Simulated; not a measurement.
# AlMoN3: one candidate of a structure search

Where does this trial cell of AlMoN3 go when cell and atoms are let free?

Computed with an electronic-structure code (DFT PBE, scalar-relativistic, plane waves, PAW, unless a step's input says otherwise).

## Step 1: The structure to begin with

The structure is cubic, space group Pm-3m (No. 221). The conventional cell has a = 4.116 Å, b = 4.116 Å, c = 4.116 Å, α = 90.00°, β = 90.00°, γ = 90.00°. Al (site symmetry m-3m) is surrounded by 6 N at 2.06 Å. Around Mo (site symmetry m-3m) lie 12 N at 2.91 Å. N (site symmetry 4/mmm) is surrounded by 2 Al at 2.06 Å and 4 Mo at 2.91 Å.

As a file:

```xyz
5
Lattice="4.1162 0.0000 0.0000 0.0000 4.1162 0.0000 0.0000 0.0000 4.1162" Properties=species:S:1:pos:R:3 pbc="T T T"
Al    2.0581    2.0581    2.0581
Mo    0.0000    0.0000    0.0000
N     0.0000    2.0581    2.0581
N     2.0581    0.0000    2.0581
N     2.0581    2.0581    0.0000
```

Recipe of the guess: species swapped into a database cell of Sc3TlB (Pm-3m, No. 221), with N on the Sc sites, Mo on the Tl sites and Al on the B sites. Lengths come from tabulated atomic sizes and are only a guess.

## Step 2: Probe: one point on a coarse mesh

The input, input.yaml:

```yaml
crystal:
  lattice:
    - [4.1161907, 0.0, 0.0]
    - [0.0, 4.1161907, 0.0]
    - [0.0, 0.0, 4.1161907]
  atoms:
    - { symbol: Al, position: [0.5, 0.5, 0.5] }
    - { symbol: Mo, position: [0.0, 0.0, 0.0], spin: 1.0 }
    - { symbol: "N", position: [0.0, 0.5, 0.5] }
    - { symbol: "N", position: [0.5, 0.0, 0.5] }
    - { symbol: "N", position: [0.5, 0.5, 0.0] }
basis:
  ecutwfc: 420
kpoints:
  mp_grid: { grid: [4, 4, 4] }
hamiltonian:
  xc: pbe
scf:
  occupations: { method: gaussian, width: 0.1 }
  lower_state_search: "off"
output:
  forces: true
  stress: true
  eigenvalues: true
  populations: true
magnetization:
  spin_polarized: true
```

The run is started by

```bash
$ dft run input.yaml --threads 1 --pin off --max-ram 2560MiB --backend cpu --events-out ev --progress --plain --runs-dir out
```

Log (excerpt; [...] marks lines left out):

```text
Warning: RAYON_NUM_THREADS=1 ignored (pool sized by the plan → 1); use --threads N
[...]
Pseudopotentials: kind: paw
Pseudopotential: Al, paw, valence charge 3, recommended cutoff 420 eV (normal), Al.paw
Pseudopotential: Mo, paw, valence charge 14, recommended cutoff 420 eV (normal), Mo.paw
Pseudopotential: N, paw, valence charge 5, recommended cutoff 420 eV (normal), N.paw
Functional definition: PBE
[...]
Crystal: 5 atoms, lattice volume = 69.741 Å³
Basis set: ecut = 420 eV, 1357 PW (Γ), exchange–correlation on 60×60×60 points (8 copies of the dense FFT grid, shifted against one another)
Bands: 22, of which v1, the nominal top of the filled ones, is band 16 counted from 1 (15 counted from 0)
Symmetry: 48 space group operations
[...]
  atom   2  Mo    -0.00000000     0.00000000    -0.00000000
  atom   3  N      0.00000000     0.00000000     0.00000000
  atom   4  N     -0.00000000    -0.00000000     0.00000000
  atom   5  N     -0.00000000    -0.00000000    -0.00000000
[...]
--- Stress (GPa, compression-positive) ---
      -28.290962       0.000000      -0.000000
        0.000000     -28.290962       0.000000
        0.000000      -0.000000     -28.290962
  P = ⅓ Tr σ = -28.2910 GPa (-282.910 kbar)
--- Band table (eV; the first three rows and the last of 20) ---
[... band rows left out ...]
[...]
--- Löwdin populations: 5 sites ---
  site symbol       q [e]    m [muB]
     0     Al      2.2114     0.1230
     1     Mo     12.8881     3.2334
     2      N      5.5801    -1.0095
     3      N      5.5801    -1.0095
     4      N      5.5801    -1.0095
  spilling = 0.005003 (of n_electrons = 32.000000)
```

It took 4.8 s on 1 thread of Intel Xeon at 2.70GHz, shared host; peak memory 0.34 GiB.

Site by site:

| atom | moment in the atom's sphere (μB) | Löwdin electrons |
| --- | --- | --- |
| Al1 | 0.01 | 2.21 |
| Mo2 | 2.68 | 12.89 |
| N3 | -0.77 | 5.58 |
| N4 | -0.77 | 5.58 |
| N5 | -0.77 | 5.58 |

The Löwdin counts miss 0.16 of the 32 electrons, which the atomic orbitals do not span, so they are no charges.

The probe gives pressure -28.3 GPa, largest force 0.00 eV/Å, gap on this mesh none (metal). A guess like this is first relaxed loosely on the coarse mesh.

## Step 3: A loose first relaxation

Edit input.yaml of step 2 so:

```diff
@@ -27 +27,6 @@
   spin_polarized: true
+relax:
+  adjacent_minimum: "off"
+  f_tol: 0.04
+  max_steps: 70
+  cell: { stress_tol: 0.4 }
```

The run is started by

```bash
$ dft run input.yaml --threads 1 --pin off --max-ram 2560MiB --backend cpu --events-out ev --progress --plain --runs-dir out
```

Log:

```text
Warning: RAYON_NUM_THREADS=1 ignored (pool sized by the plan → 1); use --threads N
Engine: dft, x86_64-unknown-linux-gnu
Pseudopotentials: kind: paw
Pseudopotential: Al, paw, valence charge 3, recommended cutoff 420 eV (normal), Al.paw
Pseudopotential: Mo, paw, valence charge 14, recommended cutoff 420 eV (normal), Mo.paw
Pseudopotential: N, paw, valence charge 5, recommended cutoff 420 eV (normal), N.paw
Functional definition: PBE
  parameter kappa = 0.804
  parameter beta = 0.06672455060314922
  exchange = pbe_x(kappa = kappa, mu = beta*pi^2/3)
  correlation = pbe_c(beta = beta)
Crystal: 5 atoms, lattice volume = 69.741 Å³
Basis set: ecut = 420 eV, 1357 PW (Γ), exchange–correlation on 60×60×60 points (8 copies of the dense FFT grid, shifted against one another)
Bands: 22, of which v1, the nominal top of the filled ones, is band 16 counted from 1 (15 counted from 0)
Symmetry: 48 space group operations
Space group: Pm-3m (ITA 221), of the structure as read, at distance tolerance 4.1e-5 Å
Magnetic group: BNS 221.92 (UNI 1594), of the structure as read, at distance tolerance 4.1e-5 Å
k-points: 10 of 64
Non-local potential: Al, projectors of the file, l = 0: 2, l = 1: 2, l = 2: 1
Non-local potential: Mo, projectors of the file, l = 0: 3, l = 1: 2, l = 2: 2, l = 3: 1
Non-local potential: N, projectors of the file, l = 0: 2, l = 1: 2, l = 2: 1
PAW form: soft (Blöchl's): semilocal exchange-correlation on the pseudo side does not see the compensation charge
PAW one-centre angular grid: Al, 110 points (default); XC on 64 Gauss nodes
PAW one-centre angular grid: Mo, 590 points (default); XC on 64 Gauss nodes
PAW one-centre angular grid: N, 110 points (default); XC on 64 Gauss nodes
Initial density: superposition of atomic densities (chi_scale 0.1, normalization cell, long waves kept (reshape's long-wave potential 0.01 eV rms))
Starting moments: Σ|m| = 1 μB on 1 of 5 sites
Initial wavefunctions: pseudopotential atomic-orbital guess
Functional: x = pbe(κ = 0.804, μ = 0.2195149727645171), c = pbe(β = 0.06672455060314922)
SCF iter   1: F=—  HF=-6644.744502 eV  |F-HF|=—  |Δ(HF+E_count)|=         —  Δρ=1.17e-1 (↑1.17e-1 ↓8.95e-2)  dr2=6.59e1  dr2_m=3.95e-1  M=0.000 μB ∫|m|=0.222 μB  β_m=0.30  ethr=3.10e-3  ⟨swp⟩=5.8  Hψ=1753  notcnv=0
preconditioner: auto → Resta (q_TF=auto, 2.396 Å⁻¹)  ε∞=8.0  [insulator: Δε(μ)=0.777 eV  Ē_g=8.223 eV  σ=0.100 eV  W_gap=1.00  n_scr=18 (ndim 8)  ℏωp=21.8 eV  f_vac=0.000  D(μ)=0.00/eV (n_scr^D=0)  ε∞_Penn≈8.0]
spin=Collinear: Resta preconditioning applied to the charge; magnetization (m = ρ↑ − ρ↓) channel mixes plain (no charge-response kernel on spin).
SCF iter   2: F=—  HF=-6641.527427 eV  |F-HF|=—  |Δ(HF+E_count)|=    3.22e0  Δρ=1.12e-1 (↑1.11e-1 ↓1.12e-1)  dr2=6.28e1  dr2_m=2.16e-2  M=0.704 μB ∫|m|=0.848 μB  β_m=1.00  ethr=3.10e-3  ⟨swp⟩=3.0  Hψ=1123  notcnv=0  defer=19
preconditioner: auto → Kerker (q_TF=auto, 2.396 Å⁻¹)  [metal: Δε(μ)=0.022 eV  Ē_g=6.298 eV  σ=0.100 eV  W_gap=0.12  n_scr=18 (ndim 8)  ℏωp=21.8 eV  f_vac=0.000  D(μ)=5.41/eV (n_scr^D=80)]
spin=Collinear: Kerker preconditioning applied to the charge; magnetization (m = ρ↑ − ρ↓) channel mixes plain (no charge-response kernel on spin).
SCF iter   3: F=—  HF=-6638.756484 eV  |F-HF|=—  |Δ(HF+E_count)|=    2.77e0  Δρ=4.14e-2 (↑4.04e-2 ↓4.14e-2)  dr2=1.08e1  dr2_m=1.50e-2  M=0.327 μB ∫|m|=0.843 μB  β_m=0.30  ethr=3.10e-3  ⟨swp⟩=2.6  Hψ=989  notcnv=0  defer=11
SCF iter   4: F=—  HF=-6641.435439 eV  |F-HF|=—  |Δ(HF+E_count)|=    2.68e0  Δρ=1.06e-1 (↑1.06e-1 ↓1.05e-1)  dr2=6.77e1  dr2_m=8.36e-3  M=0.724 μB ∫|m|=0.876 μB  β_m=1.00  ethr=3.10e-3  ⟨swp⟩=2.8  Hψ=941  notcnv=0  defer=10
SCF iter   5: F=—  HF=-6638.039686 eV  |F-HF|=—  |Δ(HF+E_count)|=    3.40e0  Δρ=1.76e-2 (↑1.76e-2 ↓1.23e-2)  dr2=1.01e-1  dr2_m=1.21e-1  M=1.006 μB ∫|m|=1.377 μB  β_m=1.00  ethr=3.10e-3  ⟨swp⟩=2.7  Hψ=926  notcnv=0  defer=18
SCF iter   6: F=—  HF=-6638.181834 eV  |F-HF|=—  |Δ(HF+E_count)|=   1.42e-1  Δρ=1.64e-2 (↑1.64e-2 ↓1.26e-2)  dr2=3.01e-2  dr2_m=1.31e-1  M=1.439 μB ∫|m|=2.213 μB  β_m=1.00  ethr=3.15e-4  ⟨swp⟩=2.6  Hψ=834  notcnv=0  defer=9
SCF iter   7: F=—  HF=-6638.325171 eV  |F-HF|=—  |Δ(HF+E_count)|=   1.43e-1  Δρ=1.84e-2 (↑1.84e-2 ↓6.62e-3)  dr2=2.42e-1  dr2_m=9.66e-2  M=1.708 μB ∫|m|=2.970 μB  β_m=1.00  ethr=9.42e-5  ⟨swp⟩=2.2  Hψ=831  notcnv=0  defer=9
SCF iter   8: F=—  HF=-6638.398902 eV  |F-HF|=—  |Δ(HF+E_count)|=   7.37e-2  Δρ=1.09e-2 (↑1.09e-2 ↓5.62e-3)  dr2=5.93e-2  dr2_m=4.08e-2  M=1.666 μB ∫|m|=3.481 μB  β_m=1.00  ethr=9.42e-5  ⟨swp⟩=2.1  Hψ=836  notcnv=0  defer=9
SCF iter   9: F=—  HF=-6638.451757 eV  |F-HF|=—  |Δ(HF+E_count)|=   5.29e-2  Δρ=7.33e-3 (↑4.80e-3 ↓7.33e-3)  dr2=1.10e-2  dr2_m=2.32e-2  M=1.467 μB ∫|m|=3.836 μB  β_m=0.30  ethr=9.42e-5  ⟨swp⟩=2.5  Hψ=756  notcnv=0  defer=11
Mixer restart at iter 9: flushing history
spin-set hold released at iteration 9 (site moments contracting): the magnetisation degrees of freedom join the quasi-Newton model from the next iteration; the mixer history was flushed
SCF iter  10: F=—  HF=-6638.486985 eV  |F-HF|=—  |Δ(HF+E_count)|=   3.52e-2  Δρ=8.31e-3 (↑8.31e-3 ↓5.88e-3)  dr2=1.32e-2  dr2_m=3.17e-2  M=1.435 μB ∫|m|=4.038 μB  β_m=0.65  ethr=3.43e-5  ⟨swp⟩=1.4  Hψ=516  notcnv=0  defer=11
SCF iter  11: F=—  HF=-6638.535551 eV  |F-HF|=—  |Δ(HF+E_count)|=   4.86e-2  Δρ=9.89e-3 (↑6.28e-3 ↓9.89e-3)  dr2=1.72e-2  dr2_m=4.11e-2  M=1.186 μB ∫|m|=4.313 μB  β_m=0.55  ethr=3.43e-5  ⟨swp⟩=2.2  Hψ=706  notcnv=0  defer=11
SCF iter  12: F=—  HF=-6638.584264 eV  |F-HF|=—  |Δ(HF+E_count)|=   4.87e-2  Δρ=8.58e-3 (↑8.14e-3 ↓8.58e-3)  dr2=2.23e-3  dr2_m=4.37e-2  M=0.937 μB ∫|m|=4.787 μB  β_m=0.22  ethr=3.43e-5  ⟨swp⟩=1.9  Hψ=676  notcnv=0  defer=11
SCF iter  13: F=—  HF=-6638.631292 eV  |F-HF|=—  |Δ(HF+E_count)|=   4.70e-2  Δρ=7.32e-3 (↑6.92e-3 ↓7.32e-3)  dr2=2.85e-3  dr2_m=3.10e-2  M=0.592 μB ∫|m|=5.260 μB  β_m=0.17  ethr=6.97e-6  ⟨swp⟩=2.2  Hψ=768  notcnv=0  defer=11
SCF iter  14: F=—  HF=-6638.667910 eV  |F-HF|=—  |Δ(HF+E_count)|=   3.66e-2  Δρ=3.66e-3 (↑3.66e-3 ↓3.48e-3)  dr2=1.30e-3  dr2_m=7.74e-3  M=0.379 μB ∫|m|=5.635 μB  β_m=0.60  ethr=6.97e-6  ⟨swp⟩=2.3  Hψ=798  notcnv=0  defer=11
SCF iter  15: F=—  HF=-6638.570369 eV  |F-HF|=—  |Δ(HF+E_count)|=   9.75e-2  Δρ=1.66e-2 (↑1.43e-2 ↓1.66e-2)  dr2=6.63e-2  dr2_m=1.37e-1  M=0.125 μB ∫|m|=6.628 μB  β_m=0.80  ethr=4.08e-6  ⟨swp⟩=3.8  Hψ=1180  notcnv=0  defer=11  recentre
SCF iter  16: F=—  HF=-6638.683038 eV  |F-HF|=—  |Δ(HF+E_count)|=   1.13e-1  Δρ=1.38e-3 (↑1.38e-3 ↓4.01e-4)  dr2=1.15e-3  dr2_m=4.33e-4  M=0.344 μB ∫|m|=5.889 μB  β_m=0.90  ethr=4.08e-6  ⟨swp⟩=3.2  Hψ=1132  notcnv=0  defer=14
SCF iter  17: F=—  HF=-6638.674469 eV  |F-HF|=—  |Δ(HF+E_count)|=   8.57e-3  Δρ=4.81e-3 (↑4.03e-3 ↓4.81e-3)  dr2=5.07e-3  dr2_m=1.12e-2  M=0.383 μB ∫|m|=5.698 μB  β_m=0.77  ethr=3.58e-6  ⟨swp⟩=2.0  Hψ=715  notcnv=0  defer=14  recentre
SCF iter  18: F=—  HF=-6638.682148 eV  |F-HF|=—  |Δ(HF+E_count)|=   7.68e-3  Δρ=1.68e-3 (↑1.68e-3 ↓1.54e-3)  dr2=2.59e-4  dr2_m=1.53e-3  M=0.354 μB ∫|m|=5.835 μB  β_m=0.75  ethr=3.58e-6  ⟨swp⟩=2.0  Hψ=665  notcnv=0  defer=14
SCF iter  19: F=—  HF=-6638.683226 eV  |F-HF|=—  |Δ(HF+E_count)|=   1.08e-3  Δρ=7.24e-4 (↑7.24e-4 ↓5.24e-4)  dr2=6.97e-5  dr2_m=2.34e-4  M=0.346 μB ∫|m|=5.883 μB  β_m=0.88  ethr=8.08e-7  ⟨swp⟩=2.0  Hψ=671  notcnv=0  defer=14
SCF iter  20: F=—  HF=-6638.683382 eV  |F-HF|=—  |Δ(HF+E_count)|=   1.56e-4  Δρ=3.14e-4 (↑2.14e-4 ↓3.14e-4)  dr2=1.02e-4  dr2_m=3.29e-5  M=0.338 μB ∫|m|=5.921 μB  β_m=0.94  ethr=2.18e-7  ⟨swp⟩=2.0  Hψ=714  notcnv=0  defer=14
SCF iter  21: F=—  HF=-6638.683396 eV  |F-HF|=—  |Δ(HF+E_count)|=   1.38e-5  Δρ=9.33e-5 (↑7.07e-5 ↓9.33e-5)  dr2=1.07e-5  dr2_m=3.10e-6  M=0.340 μB ∫|m|=5.913 μB  β_m=0.90  ethr=2.18e-7  ⟨swp⟩=1.5  Hψ=508  notcnv=0  defer=14
SCF iter  22: F=—  HF=-6638.683707 eV  |F-HF|=—  |Δ(HF+E_count)|=   3.11e-4  Δρ=1.32e-5 (↑1.32e-5 ↓5.57e-6)  dr2=1.07e-7  dr2_m=4.30e-8  M=0.340 μB ∫|m|=5.910 μB  β_m=0.95  ethr=3.35e-8  ⟨swp⟩=2.2  Hψ=632  notcnv=0  defer=14
SCF iter  23: F=-6638.683707 eV  HF=-6638.683707 eV  |F-HF|=2.28e-8  |Δ(HF+E_count)|=   3.52e-8  Δρ=3.23e-6 (↑2.20e-6 ↓3.23e-6)  dr2=2.78e-8  dr2_m=1.63e-9  M=0.340 μB ∫|m|=5.910 μB  ethr=3.13e-10  ⟨swp⟩=7.0  Hψ=1483  notcnv=0
SCF 1 converged in 23 iterations: F = -6638.683707 eV  dr2 = 2.78e-8
relax step   1: F+E_penalty+E_count = -6638.68370667 eV  Δ(F+E_penalty+E_count) = +0.000e0 eV  max|allowed force component| = 4.302e-29 eV/Å  Δτ_max = 0.0000 Å  P = -28.291 GPa  Ω = 69.741 Å³  (23 SCF iters, dr2 threshold 1.00e-7 eV, accepted)
[... from here on, the SCF cycles and remarks between the steps are left out ...]
relax step   2: F+E_penalty+E_count = -6640.26405625 eV  Δ(F+E_penalty+E_count) = -1.580e0 eV  max|allowed force component| = 2.196e-30 eV/Å  Δτ_max = 0.0000 Å  P = -21.641 GPa  Ω = 60.030 Å³  energy of the carried Pulay correction = +2.720e-2 eV  (11 SCF iters, dr2 threshold 5.00e-7 eV, accepted)
relax step   3: F+E_penalty+E_count = -6641.07385911 eV  Δ(F+E_penalty+E_count) = -8.098e-1 eV  max|allowed force component| = 3.648e-30 eV/Å  Δτ_max = 0.0000 Å  P = -4.937 GPa  Ω = 51.477 Å³  energy of the carried Pulay correction = +5.478e-2 eV  (15 SCF iters, dr2 threshold 5.00e-7 eV, accepted)
relax step   4: F+E_penalty+E_count = -6641.09860120 eV  Δ(F+E_penalty+E_count) = -2.474e-2 eV  max|allowed force component| = 1.433e-30 eV/Å  Δτ_max = 0.0000 Å  P = +2.587 GPa  Ω = 49.401 Å³  energy of the carried Pulay correction = +6.207e-2 eV  (10 SCF iters, dr2 threshold 5.00e-7 eV, accepted)
relax step   5: F+E_penalty+E_count = -6641.10145926 eV  Δ(F+E_penalty+E_count) = -2.858e-3 eV  max|allowed force component| = 2.130e-30 eV/Å  Δτ_max = 0.0000 Å  P = -0.004 GPa  Ω = 50.052 Å³  energy of the carried Pulay correction = +5.976e-2 eV  (8 SCF iters, dr2 threshold 5.00e-7 eV, accepted)
relax step   6: F+E_penalty+E_count = -6641.08673642 eV  Δ(F+E_penalty+E_count) = +1.472e-2 eV  max|allowed force component| = 2.383e-30 eV/Å  Δτ_max = 0.0000 Å  P = -0.566 GPa  Ω = 50.052 Å³  stress off target by 5.66e-1 GPa  SCF on the basis re-selected at this cell (its energy is not comparable with the rows above)  (6 SCF iters)
relax step   7: F+E_penalty+E_count = -6641.08751039 eV  Δ(F+E_penalty+E_count) = -7.740e-4 eV  max|allowed force component| = 6.087e-30 eV/Å  Δτ_max = 0.0000 Å  P = -0.000 GPa  Ω = 49.908 Å³  energy of the carried Pulay correction = +5.180e-4 eV  (7 SCF iters, dr2 threshold 5.00e-7 eV, accepted)
relax step   8: F+E_penalty+E_count = -6641.08710850 eV  Δ(F+E_penalty+E_count) = +4.019e-4 eV  max|allowed force component| = 7.626e-31 eV/Å  Δτ_max = 0.0000 Å  P = -0.014 GPa  Ω = 49.908 Å³  stress off target by 1.42e-2 GPa  SCF on the basis re-selected at this cell (its energy is not comparable with the rows above)  (4 SCF iters)
basis re-selected at this cell: Δ(F+E_penalty+E_count) = +4.019e-4 eV, ΔP = -0.014 GPa vs the last step (what re-selecting the basis moved, of the pressure what is left beyond the Pulay correction that the steps carried, after the strain that the cell walked since its last selection, with what the two solves' SCF thresholds leave and, on support functions, any second-order correction that the steps lacked; it is no measure of the basis error at this ecutwfc). This SCF's stress stands 1.42e-2 GPa from its target on what of the cell is left free (relax.cell.stress_tol is 4.00e-1 GPa) and its largest allowed force component is 7.63e-31 eV/Å (relax.f_tol is 4.00e-2 eV/Å): within both
SCF converged after 4 iterations
Magnetization: 0.9579 μB (16.4789 up, 15.5211 down)
Absolute magnetization: 2.2609 μB (∫|ρ↑−ρ↓|, with the PAW one-centre terms)
Spin contamination: 0.2626 ħ² per cell (⟨S²⟩ above its minimum at these occupations)
Per-site moments (μB) at R_I (Å): [(0.0013631495945879786, 0.7593654469560789), (1.3193737984433132, 1.073904913882794), (-0.175593351642954, 0.7593654469560789), (-0.17559335164295412, 0.7593654469560789), (-0.17559335164295412, 0.7593654469560789)]
Free energy (F): -6641.087109 eV
Harris-Foulkes:  -6641.087109 eV  (|F-HF|=2.84e-10)
Internal energy: -6641.071939 eV  (E = F + TS)
E sigma→0 (E₀):  -6641.079524 eV
Entropy (-TS):   -0.015169 eV (-3.034 meV/atom)
Fermi energy:    12.149652 eV
--- Per-component energies (eV) ---
  E_band       = -83.124322
  E_kinetic    = 849.342476
  E_local      = -1425.403857  (includes V_loc(G=0)·N_el)
  E_nonlocal   = 294.088997
  E_hartree    = 442.687057
  E_xc         = -400.934315
  E_vxc        = -483.450888  (∫ρ·V_xc dr)
  E_paw        = -4049.370189  (= ΣΔE_a)
  E_vpaw       = -203.075356  (= ΣTr[D̂ρ^β])
  E_aug_tail   = 0.000345  (compensation charges beyond the density's cutoff)
  E_ewald      = -2351.482455
  E_smearing   = -0.015169  (= −TS)
  E_closure    = 0.000000  (closes the sum)
  Σ components = -6641.087109   (vs F -6641.087109, Δ=0.00e0)
--- Forces (eV/Å), atoms counted from 1 ---
  atom   1  Al    -0.00000000    -0.00000000    -0.00000000
  atom   2  Mo     0.00000000    -0.00000000     0.00000000
  atom   3  N      0.00000000    -0.00000000    -0.00000000
  atom   4  N     -0.00000000     0.00000000    -0.00000000
  atom   5  N     -0.00000000    -0.00000000     0.00000000
  max |Σ_I F_I| component: 1.51e-30 eV/Å
--- Stress (GPa, compression-positive) ---
       -0.014206      -0.000000       0.000000
       -0.000000      -0.014206      -0.000000
        0.000000      -0.000000      -0.014206
  P = ⅓ Tr σ = -0.0142 GPa (-0.142 kbar)
--- Band table (eV; the first three rows and the last of 20) ---
  k-point 0 ↑: bands = ["-50.2187", "-24.2187", "-24.2187", "-24.2187", "-4.3405", "0.0717", "0.0717", "6.9684", "6.9684", "6.9684", "10.8715", "10.8715", "11.4337", "11.4337", "11.4337", "11.7760", "11.7760", "11.7760", "12.8341", "12.8341", "12.8341", "15.8933"]
  k-point 1 ↑: bands = ["-50.2177", "-24.2426", "-24.2165", "-24.2165", "-3.8657", "-0.6807", "0.2048", "6.9528", "6.9528", "7.5761", "9.0597", "10.3567", "10.3567", "11.2151", "11.5007", "11.5959", "12.0480", "12.0480", "13.7102", "13.8178", "13.8178", "17.5302"]
  k-point 2 ↑: bands = ["-50.2166", "-24.2664", "-24.2142", "-24.2142", "-2.9942", "-1.8133", "0.3493", "6.8949", "6.8949", "8.1490", "9.2770", "9.2834", "10.3613", "10.3613", "11.1948", "11.1948", "11.5698", "11.8441", "14.7332", "15.0224", "15.0224", "20.2632"]
  k-point 9 ↓: bands = ["-49.1800", "-23.1123", "-23.1123", "-23.1123", "-1.6124", "-1.6124", "-1.6124", "4.1769", "7.2004", "7.2004", "7.2004", "11.6267", "11.6267", "13.2164", "13.2164", "13.2164", "13.3009", "13.3009", "13.3009", "13.5369", "13.5369", "17.2189"]
--- Relaxed structure (6 steps of the walk, 6 accepted, 2 SCFs on fresh bases) ---
  F+E_penalty+E_count = -6641.08710850 eV   max|allowed force component| = 7.626e-31 eV/Å   (the final SCF, on the basis selected at the relaxed cell)
  cell:  # Å, volume = 49.9081 Å³
    - [3.6817718640294737, -7.44692911829731e-33, -1.5969169122210833e-33]
    - [-4.365441207277735e-33, 3.6817718640294737, -1.2839532962581572e-34]
    - [4.574083617919684e-34, -1.2839532962581572e-34, 3.6817718640294737]
  atoms:
    - { symbol: Al, position: [0.5, 0.5, 0.5] }
    - { symbol: Mo, position: [-1.01064527449526e-33, -2.6201914523952337e-34, -1.3724812369689622e-34] }
    - { symbol: N, position: [1.5471606671286034e-33, 0.5, 0.5] }
    - { symbol: N, position: [0.5, -5.739466990960865e-34, 0.5] }
    - { symbol: N, position: [0.5, 0.5, -5.739466990960748e-34] }
--- Löwdin populations: 5 sites ---
  site symbol       q [e]    m [muB]
     0     Al      2.1170     0.0294
     1     Mo     12.7886     1.6493
     2      N      5.6382    -0.2425
     3      N      5.6382    -0.2425
     4      N      5.6382    -0.2425
  spilling = 0.005623 (of n_electrons = 32.000000)
```

It took 25 s on 1 thread of Intel Xeon at 2.70GHz, shared host; peak memory 0.36 GiB.

The steps of the relaxation:

```
step  energy from step 1 (eV/cell)  largest force component (eV/Å)  pressure (GPa)  volume (Å³)
   1                        0.0000                          0.0000          -28.29        69.74
   2                       -1.5803                          0.0000          -21.64        60.03
   3                       -2.3902                          0.0000           -4.94        51.48
   4                       -2.4149                          0.0000            2.59        49.40
   5                       -2.4178                          0.0000            0.00        50.05
   6                       -2.4030                          0.0000           -0.57        50.05
   7                       -2.4038                          0.0000            0.00        49.91
   8                       -2.4034                          0.0000           -0.01        49.91
```

Step 1 is the start. Steps 6, 8 each repeat the geometry before them on a plane-wave basis chosen anew, so the energy can jump there without any move.

|  | before | after | change |
| --- | --- | --- | --- |
| a (Å) | 4.116 | 3.682 | -10.6 % |
| b (Å) | 4.116 | 3.682 | -10.6 % |
| c (Å) | 4.116 | 3.682 | -10.6 % |
| volume (Å³/atom) | 13.95 | 9.98 | -28.4 % |
| shortest distance (Å) | 2.058 | 1.841 | -10.6 % |
| space group (0.01 Å) | Pm-3m | Pm-3m | same |

The run keeps the 48 symmetry operations of the start, so it could not have lowered the symmetry.

Site by site:

| atom | moment in the atom's sphere (μB) | Löwdin electrons |
| --- | --- | --- |
| Al1 | 0.00 | 2.12 |
| Mo2 | 1.32 | 12.79 |
| N3 | -0.18 | 5.64 |
| N4 | -0.18 | 5.64 |
| N5 | -0.18 | 5.64 |

The Löwdin counts miss 0.18 of the 32 electrons, which the atomic orbitals do not span, so they are no charges.

[end of part 1 of 4]
